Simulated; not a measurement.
**Cs2HfTe3: what a guessed cell relaxes into**

Aim: relax a trial structure of Cs2HfTe3 and see where it ends.

Program: an electronic-structure code. Level of theory: DFT PBE, scalar-relativistic, plane waves, PAW. These are calculated values, not measurements.

**1. The starting structure**

It takes space group P6/mmm (No. 191, hexagonal). The conventional cell has a = 7.568 Å, b = 7.568 Å, c = 4.442 Å, α = 90.00°, β = 90.00°, γ = 120.00°. Cs (site symmetry -6m2) has 6 Te at 3.12 Å as nearest neighbours. Hf (site symmetry 6/mmm) has 6 Cs at 4.37 Å and 12 Te at 4.39 Å and 2 Hf at 4.44 Å as nearest neighbours. 

As a file:

```cif
data_structure
_symmetry_space_group_name_H-M 'P 1'
_symmetry_Int_Tables_number 1
_cell_length_a 7.5680
_cell_length_b 7.5680
_cell_length_c 4.4418
_cell_angle_alpha 90.000
_cell_angle_beta 90.000
_cell_angle_gamma 120.000
_cell_volume 220.32
loop_
_atom_site_label
_atom_site_type_symbol
_atom_site_fract_x
_atom_site_fract_y
_atom_site_fract_z
_atom_site_occupancy
Cs1 Cs 0.66667 0.33333 0.50000 1
Cs2 Cs 0.33333 0.66667 0.50000 1
Hf1 Hf 0.00000 0.00000 0.50000 1
Te1 Te 0.00000 0.50000 0.00000 1
Te2 Te 0.50000 0.50000 0.00000 1
Te3 Te 0.50000 0.00000 0.00000 1
```

The cell is invented: species swapped into a database cell of HoB2Rh3 (P6/mmm, No. 191), with Hf on the Ho sites, Cs on the B sites and Te on the Rh sites. The dimensions are guesses.

**2. The guess as it stands, on a coarse mesh**

Input file input.yaml:

```yaml
crystal:
  lattice:
    - [7.56797078, 0.0, 0.0]
    - [-3.78398539, 6.55405495, 0.0]
    - [0.0, 0.0, 4.44177796]
  atoms:
    - { symbol: Cs, position: [0.66666667, 0.33333333, 0.5] }
    - { symbol: Cs, position: [0.33333333, 0.66666667, 0.5] }
    - { symbol: Hf, position: [0.0, 0.0, 0.5] }
    - { symbol: Te, position: [0.0, 0.5, 0.0] }
    - { symbol: Te, position: [0.5, 0.5, 0.0] }
    - { symbol: Te, position: [0.5, 0.0, 0.0] }
basis:
  ecutwfc: 420
kpoints:
  mp_grid: { grid: [3, 3, 4] }
hamiltonian:
  xc: pbe
scf:
  occupations: { method: gaussian, width: 0.1 }
  lower_state_search: "off"
output:
  forces: true
  stress: true
  eigenvalues: true
```

Launch:

```bash
dft run input.yaml --threads 1 --pin off --max-ram 2560MiB --backend cpu --events-out ev --progress --plain --runs-dir out
```

The program printed, cut to the lines that bear on the results:

```text
Warning: RAYON_NUM_THREADS=1 ignored (pool sized by the plan → 1); use --threads N
[...]
Pseudopotentials: kind: paw
Pseudopotential: Cs, paw, valence charge 9, recommended cutoff 420 eV (normal), Cs.paw
Pseudopotential: Hf, paw, valence charge 26, recommended cutoff 420 eV (normal), Hf.paw
Pseudopotential: Te, paw, valence charge 16, recommended cutoff 420 eV (normal), Te.paw
Functional definition: PBE
[...]
Crystal: 6 atoms, lattice volume = 220.316 Å³
Basis set: ecut = 420 eV, 4371 PW (Γ), exchange–correlation on 108×108×60 points (8 copies of the dense FFT grid, shifted against one another)
Bands: 56, of which v1, the nominal top of the filled ones, is band 46 counted from 1 (45 counted from 0)
[...]
SCF converged after 10 iterations
Free energy (F): -47994.669014 eV
[...]
E sigma→0 (E₀):  -47994.638141 eV
Entropy (-TS):   -0.061745 eV (-10.291 meV/atom)
Fermi energy:    8.221237 eV
[...]
--- Forces (eV/Å), atoms counted from 1 ---
  atom   1  Cs     0.00000000    -0.00000000     0.00000000
  atom   2  Cs     0.00000000     0.00000000     0.00000000
  atom   3  Hf     0.00000000    -0.00000000     0.00000000
  atom   4  Te    -0.00000000    -0.00000000     0.00000000
  atom   5  Te    -0.00000000     0.00000000     0.00000000
  atom   6  Te     0.00000000     0.00000000     0.00000000
[...]
--- Stress (GPa, compression-positive) ---
        5.942713       0.000000       0.000000
        0.000000       5.942713       0.000000
        0.000000       0.000000      18.633468
  P = ⅓ Tr σ = 10.1730 GPa (101.730 kbar)
--- Band table (eV; the first three rows and the last of 9) ---
[...]
```

It took 7 s on 1 thread of Arm Neoverse V2, shared host; peak memory 0.51 GiB.

The probe gives pressure 10.2 GPa, largest force 0.00 eV/Å, gap on this mesh none (metal). A guess like this is first relaxed loosely on the coarse mesh.

(Continued in part 2 of 3.)
